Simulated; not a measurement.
# CH₇AlOSi₂: one molecule under many settings, part 2 of 2

Gaussian basis; the settings change from run to run. The steps go on from the part before.

## (7) PBEsol/def2-TZVP

This run has density fitting with def2-universal-jkfit, high accuracy.

Contents of in.yaml:

```yaml
crystal:
  periodic: [false, false, false]
  atoms:
    - {symbol: C, position_ang: [-0.941394, 1.271493, 0.581992]}
    - {symbol: O, position_ang: [-0.760549, 0.075631, 1.348458]}
    - {symbol: Si, position_ang: [0.548922, -0.919879, 1.148863]}
    - {symbol: Si, position_ang: [0.733391, -1.152860, -1.180799]}
    - {symbol: Al, position_ang: [-0.472011, 0.966777, -1.332120]}
    - {symbol: H, position_ang: [-0.353257, 2.090972, 1.023095]}
    - {symbol: H, position_ang: [-1.988591, 1.573367, 0.701027]}
    - {symbol: H, position_ang: [0.252554, -2.134851, 1.947366]}
    - {symbol: H, position_ang: [1.788761, -0.276943, 1.683655]}
    - {symbol: H, position_ang: [2.128325, -1.181783, -1.697743]}
    - {symbol: H, position_ang: [-0.014079, -2.338725, -1.685600]}
    - {symbol: H, position_ang: [-0.845071, 1.971500, -2.504095]}
basis:
  gaussian: {orbitals: def2-TZVP, fitting: {mean_field: def2-universal-jkfit}}
hamiltonian: {xc: {name: PBEsol}}
accuracy: high
output: {forces: true}
```

On the command line:

```console
$ dft run in.yaml --threads 4 --pin off --events-out ev --progress --plain --max-ram 10444MiB
```

Output:

```text
Functional definition: PBEsol
  name "PBEsol"
  cite "Perdew et al., Phys. Rev. Lett. 100, 136406 (2008) doi:10.1103/PhysRevLett.100.136406"
  cite "Perdew, Burke & Ernzerhof, Phys. Rev. Lett. 77, 3865 (1996) doi:10.1103/PhysRevLett.77.3865"
  parent pbesol
  exchange = pbesol_x
  correlation = pbesol_c
662 factors; integrals over basis functions are off by at most 8.8e-1 eV
mean field evaluation 1: about -25472.5601 eV, gradient 6.5e1 eV
mean field evaluation 2: about -25367.2020 eV, gradient 1.9e2 eV
mean field evaluation 4: about -25481.6712 eV, gradient 1.8e1 eV
mean field evaluation 8: about -25482.3024 eV, gradient 9.8e-2 eV
mean field evaluation 16: about -25482.2990 eV, gradient 4.1e-5 eV
mean field -25482.29895719 eV, -936.4572141540 hartree, gradient 5.9e-8 eV, S^2 0.000000; 0 other end points of the search recorded, 0 dependent functions left out
the calculation of the forces begins
reference -25482.29896213 eV, -936.4572143356 hartree; 31, 31 occupied and 184, 184 virtual orbitals, 662 factors
Total energy: -25482.29896213 eV, -936.4572143356 hartree
Atom 0 at    -0.941394     1.271493     0.581992 Å, force     0.133669    -0.234308    -0.146023 eV/Å
Atom 1 at    -0.760549     0.075631     1.348458 Å, force    -0.284258     0.024497     0.159812 eV/Å
Atom 2 at     0.548922    -0.919879     1.148863 Å, force     0.141444    -0.079626    -0.290356 eV/Å
Atom 3 at     0.733391    -1.152860    -1.180799 Å, force    -0.073999     0.148307     0.154596 eV/Å
Atom 4 at    -0.472011     0.966777    -1.332120 Å, force     0.066483    -0.111848     0.083344 eV/Å
Atom 5 at    -0.353257     2.090972     1.023095 Å, force     0.185034     0.272407     0.110985 eV/Å
Atom 6 at    -1.988591     1.573367     0.701027 Å, force    -0.336763     0.104422     0.017671 eV/Å
Atom 7 at     0.252554    -2.134851     1.947366 Å, force    -0.066633    -0.167764     0.129671 eV/Å
Atom 8 at     1.788761    -0.276943     1.683655 Å, force     0.191672     0.090213     0.076571 eV/Å
Atom 9 at     2.128325    -1.181783    -1.697743 Å, force     0.188238     0.004221    -0.087100 eV/Å
Atom 10 at    -0.014079    -2.338725    -1.685600 Å, force    -0.103267    -0.162980    -0.068175 eV/Å
Atom 11 at    -0.845071     1.971500    -2.504095 Å, force    -0.041619     0.112459    -0.140997 eV/Å
Dipole moment:    -0.021911     0.197408    -0.158424 e Å
```

Run time: 6 s. Hardware: 4 threads of Intel Xeon Platinum 8175M at 2.50GHz, shared host.

Largest force 0.353 eV/Å, dipole 1.22 D.

## (8) wB97X-V/6-31++G**

Options: charge -1, multiplicity 2, restricted open-shell orbitals, the search for lower states set to light.

in.yaml: that of step 7 with these lines changed.

```diff
@@ -16,5 +16,7 @@
 basis:
-  gaussian: {orbitals: def2-TZVP, fitting: {mean_field: def2-universal-jkfit}}
-hamiltonian: {xc: {name: PBEsol}}
-accuracy: high
+  gaussian: {orbitals: "6-31++G**"}
+total_charge: -1
+magnetization: {spin_polarized: false, initial_magnetization: 1}
+hamiltonian: {xc: {name: wB97X-V}}
+scf: {lower_state_search: light}
 output: {forces: true}
```

The command is unchanged.

Output:

```text
Functional definition: wB97X-V
  name "wB97X-V"
  cite "Mardirossian & Head-Gordon, Phys. Chem. Chem. Phys. 16, 9904 (2014) doi:10.1039/C3CP54374A"
  cite "Becke, J. Chem. Phys. 107, 8554 (1997) doi:10.1063/1.475007"
  cite "Vydrov & Van Voorhis, J. Chem. Phys. 133, 244103 (2010) doi:10.1063/1.3521275"
  parameter omega = 0.3/bohr
  parameter cx = 0.167
  parameter cx1 = 0.603
  parameter cx2 = 1.194
  parameter css0 = 0.556
  parameter css1 = -0.257
  parameter cos0 = 1.219
  parameter cos1 = -1.850
  parameter b = 6.0
  parameter c = 0.01
  exchange = spin_sum(e_x_unif_sr(omega)*poly(b97_u_x, 1 - cx, cx1, cx2)) + cx*exact_x_sr(omega) + exact_x_lr(omega)
  correlation = spin_sum(e_c_pw_same_spin*poly(b97_u_same, css0, css1))
      + integral(e_c_pw_opposite_spin*poly(b97_u_opposite, cos0, cos1)) + vv10(b, c)
1296 factors; integrals over basis functions are off by at most 1.5e-3 eV
402 factors; integrals over basis functions are off by at most 1.7e-5 eV
mean field evaluation 1: about -25543.1836 eV, gradient 2.4e1 eV
mean field evaluation 2: about -25543.3049 eV, gradient 2.4e1 eV
mean field evaluation 4: about -25545.0448 eV, gradient 5.0e0 eV
mean field evaluation 8: about -25545.1153 eV, gradient 3.7e-1 eV
mean field evaluation 16: about -25545.1163 eV, gradient 1.4e-3 eV
mean field -25545.11631305 eV, -938.7657094027 hartree, gradient 2.4e-5 eV, S^2 0.750000; 2 other end points of the search recorded, 0 dependent functions left out
the calculation of the forces begins
reference -25545.11631117 eV, -938.7657093338 hartree; 32, 31 occupied and 117, 118 virtual orbitals, 1296 factors
Total energy: -25545.11631117 eV, -938.7657093338 hartree
Atom 0 at    -0.941394     1.271493     0.581992 Å, force    -0.214501     0.646101    -0.089791 eV/Å
Atom 1 at    -0.760549     0.075631     1.348458 Å, force    -0.301694    -0.193475     0.843700 eV/Å
Atom 2 at     0.548922    -0.919879     1.148863 Å, force     0.276865    -0.093754    -0.884330 eV/Å
Atom 3 at     0.733391    -1.152860    -1.180799 Å, force    -0.540560     0.879136    -0.042300 eV/Å
Atom 4 at    -0.472011     0.966777    -1.332120 Å, force     0.319024    -0.405565    -0.439393 eV/Å
Atom 5 at    -0.353257     2.090972     1.023095 Å, force     0.107461    -0.021416     0.237308 eV/Å
Atom 6 at    -1.988591     1.573367     0.701027 Å, force    -0.165714    -0.037577     0.105056 eV/Å
Atom 7 at     0.252554    -2.134851     1.947366 Å, force    -0.007873    -0.114086     0.265600 eV/Å
Atom 8 at     1.788761    -0.276943     1.683655 Å, force     0.112785    -0.032705     0.222428 eV/Å
Atom 9 at     2.128325    -1.181783    -1.697743 Å, force     0.262879    -0.360652     0.019704 eV/Å
Atom 10 at    -0.014079    -2.338725    -1.685600 Å, force     0.214536    -0.459602    -0.036851 eV/Å
Atom 11 at    -0.845071     1.971500    -2.504095 Å, force    -0.063209     0.193594    -0.201131 eV/Å
Dipole moment:     0.213743    -0.399392     0.724373 e Å
```

It took 29 s on 4 threads of Intel Xeon Platinum 8175M at 2.50GHz, shared host; peak memory 0.76 GiB.

Largest force 1.033 eV/Å.

## (9) r2SCANh/STO-3G

Options: D3(BJ) dispersion, relativity set to none.

in.yaml: that of step 8 with these lines changed.

```diff
@@ -16,7 +16,3 @@
 basis:
-  gaussian: {orbitals: "6-31++G**"}
-total_charge: -1
-magnetization: {spin_polarized: false, initial_magnetization: 1}
-hamiltonian: {xc: {name: wB97X-V}}
-scf: {lower_state_search: light}
-output: {forces: true}
+  gaussian: {orbitals: STO-3G}
+hamiltonian: {xc: {name: r2SCANh}, dispersion: d3bj, pseudopotentials: {relativity: none}}
```

Same command.

Output:

```text
Warning: the engine holds no damping parameters fitted to this dispersion correction and functional, so the run takes those fitted to r2scanh beside the three-body term, which d3bj leaves out (hamiltonian.dispersion, under Limitations)
Functional definition: r2SCANh
  name "r2SCANh"
  cite "Bursch, Neugebauer, Ehlert & Grimme, J. Chem. Phys. 156, 134105 (2022) doi:10.1063/5.0086040"
  cite "Furness, Kaplan, Ning, Perdew & Sun, J. Phys. Chem. Lett. 11, 8208 (2020) doi:10.1021/acs.jpclett.0c02405"
  cite "Furness, Kaplan, Ning, Perdew & Sun, J. Phys. Chem. Lett. 11, 9248 (2020) doi:10.1021/acs.jpclett.0c03077"
  parent r2scan
  parameter a = 0.1
  parameter k0 = 0.174
  parameter k1 = 0.065
  parameter a1 = 4.9479
  exchange = (1 - a)*r2scan_x(k0 = k0, k1 = k1, a1 = a1) + a*exact_x
  correlation = r2scan_c
524 factors; integrals over basis functions are off by at most 7.8e-5 eV
mean field evaluation 1: about -25241.3848 eV, gradient 2.7e1 eV
mean field evaluation 2: about -25240.5090 eV, gradient 3.3e1 eV
mean field evaluation 4: about -25243.9187 eV, gradient 8.3e-1 eV
mean field evaluation 8: about -25243.8562 eV, gradient 2.2e-2 eV
mean field -25243.85621260 eV, -927.6946049126 hartree, gradient 1.5e-5 eV, S^2 0.000000; 0 other end points of the search recorded, 0 dependent functions left out
reference -25243.85621982 eV, -927.6946051782 hartree; 31, 31 occupied and 13, 13 virtual orbitals, 524 factors
Total energy: -25243.95396029 eV, -927.6981970740 hartree
```

Wall time 1.6 s (4 threads of Intel Xeon Platinum 8175M at 2.50GHz, shared host).

## (10) B2PLYP/x2c-TZVPPall

This run has unrestricted orbitals, high accuracy.

in.yaml: that of step 9 with these lines changed.

```diff
@@ -16,3 +16,5 @@
 basis:
-  gaussian: {orbitals: STO-3G}
-hamiltonian: {xc: {name: r2SCANh}, dispersion: d3bj, pseudopotentials: {relativity: none}}
+  gaussian: {orbitals: x2c-TZVPPall}
+magnetization: {spin_polarized: true, initial_magnetization: 0}
+hamiltonian: {xc: {name: B2PLYP}}
+accuracy: high
```

The command is unchanged.

Output:

```text
Functional definition: B2PLYP
  name "B2PLYP"
  cite "Grimme, J. Chem. Phys. 124, 034108 (2006) doi:10.1063/1.2148954"
  cite "Becke, Phys. Rev. A 38, 3098 (1988) doi:10.1103/PhysRevA.38.3098"
  cite "Lee, Yang & Parr, Phys. Rev. B 37, 785 (1988) doi:10.1103/PhysRevB.37.785"
  parameter a = 0.53
  parameter c = 0.27
  exchange = (1 - a)*b88_x + a*exact_x
  correlation = (1 - c)*lyp_c + c*(mp2_os + mp2_ss)
5027 factors; integrals over basis functions are off by at most 4.9e-8 eV
mean field evaluation 1: about -25575.7455 eV, gradient 3.3e1 eV
mean field evaluation 2: about -25575.9088 eV, gradient 3.3e1 eV
mean field evaluation 4: about -25580.2740 eV, gradient 4.8e0 eV
mean field evaluation 8: about -25580.3667 eV, gradient 3.4e-1 eV
mean field evaluation 16: about -25580.3673 eV, gradient 1.2e-4 eV
mean field -25580.36732624 eV, -940.0611602434 hartree, gradient 1.5e-8 eV, S^2 0.000000; 0 other end points of the search recorded, 0 dependent functions left out
17 core orbitals not correlated: weight in the atoms' cores, before any rotation towards them, 1.000 or more for the frozen orbitals, at most 0.000 for the correlated occupied ones
reference -25580.36735962 eV, -940.0611614702 hartree; 14, 14 occupied and 255, 255 virtual orbitals, 5027 factors
second order -24.12938771 eV of doubles, -0.00000000 eV of singles
Total energy: -25586.88229430 eV, -940.3005809037 hartree
Relativity: scalar
```

Wall time 60 s (4 threads of Intel Xeon Platinum 8175M at 2.50GHz, shared host); peak memory 2.9 GiB.

⟨S²⟩ 0.000.

## (11) The runs in one table

| level | charge | multiplicity | geometry | functions | energy (eV) | time |
| --- | --- | --- | --- | --- | --- | --- |
| B3LYP/def2-SVP | 0 | 1 | relaxed | 117 | -25542.961 | 3.2 s |
| LC-wPBE/6-31++G** | 0 | 1 | shaken | 149 | -25536.194 | 2.5 s |
| wB97/cc-pVTZ-DK | 0 | 1 | relaxed | 260 | -25598.110 | 12 s |
| r2SCAN50/cc-pVDZ | 0 | 1 | shaken | 117 | -25544.555 | 6.5 s |
| LC-wPBE/cc-pVTZ-DK | 0 | 1 | shaken | 260 | -25589.948 | 7.5 s |
| PBEsol/def2-TZVP | 0 | 1 | relaxed | 215 | -25482.299 | 6 s |
| wB97X-V/6-31++G** | -1 | 2 | relaxed | 149 | -25545.116 | 29 s |
| r2SCANh/STO-3G | 0 | 1 | relaxed | 44 | -25243.954 | 1.6 s |
| B2PLYP/x2c-TZVPPall | 0 | 1 | relaxed | 286 | -25586.882 | 60 s |

## (12) Summary of results

This closing draws on all 2 parts.

| quantity | value |
| --- | --- |
| runs | 9 |
| quickest | r2SCANh/STO-3G, 1.6 s |
| slowest | B2PLYP/x2c-TZVPPall, 60 s |
| spread of total energies, same state and geometry | 354.2 eV |
| dipole, same state and geometry | 1.22 to 1.42 D |

Run time spans a factor of 37, from r2SCANh/STO-3G to B2PLYP/x2c-TZVPPall. The jobs differ in tasks and options as well as level. The totals spread over 354 eV; they can't be compared across methods or bases. Some of these runs are scalar-relativistic and others not, which shifts the totals of all-electron atoms past neon by several eV an atom and more; core potentials, where a basis has them, take the core out of the total altogether. At the PBE0-D4/def2-TZVP geometry and in the same state, the sound runs without point charges leave forces up to 0.74 eV/Å (B3LYP/def2-SVP), against 3.6 eV/Å where the atoms were moved. At that geometry and state the dipole changes by 16 % between the lowest and highest value.
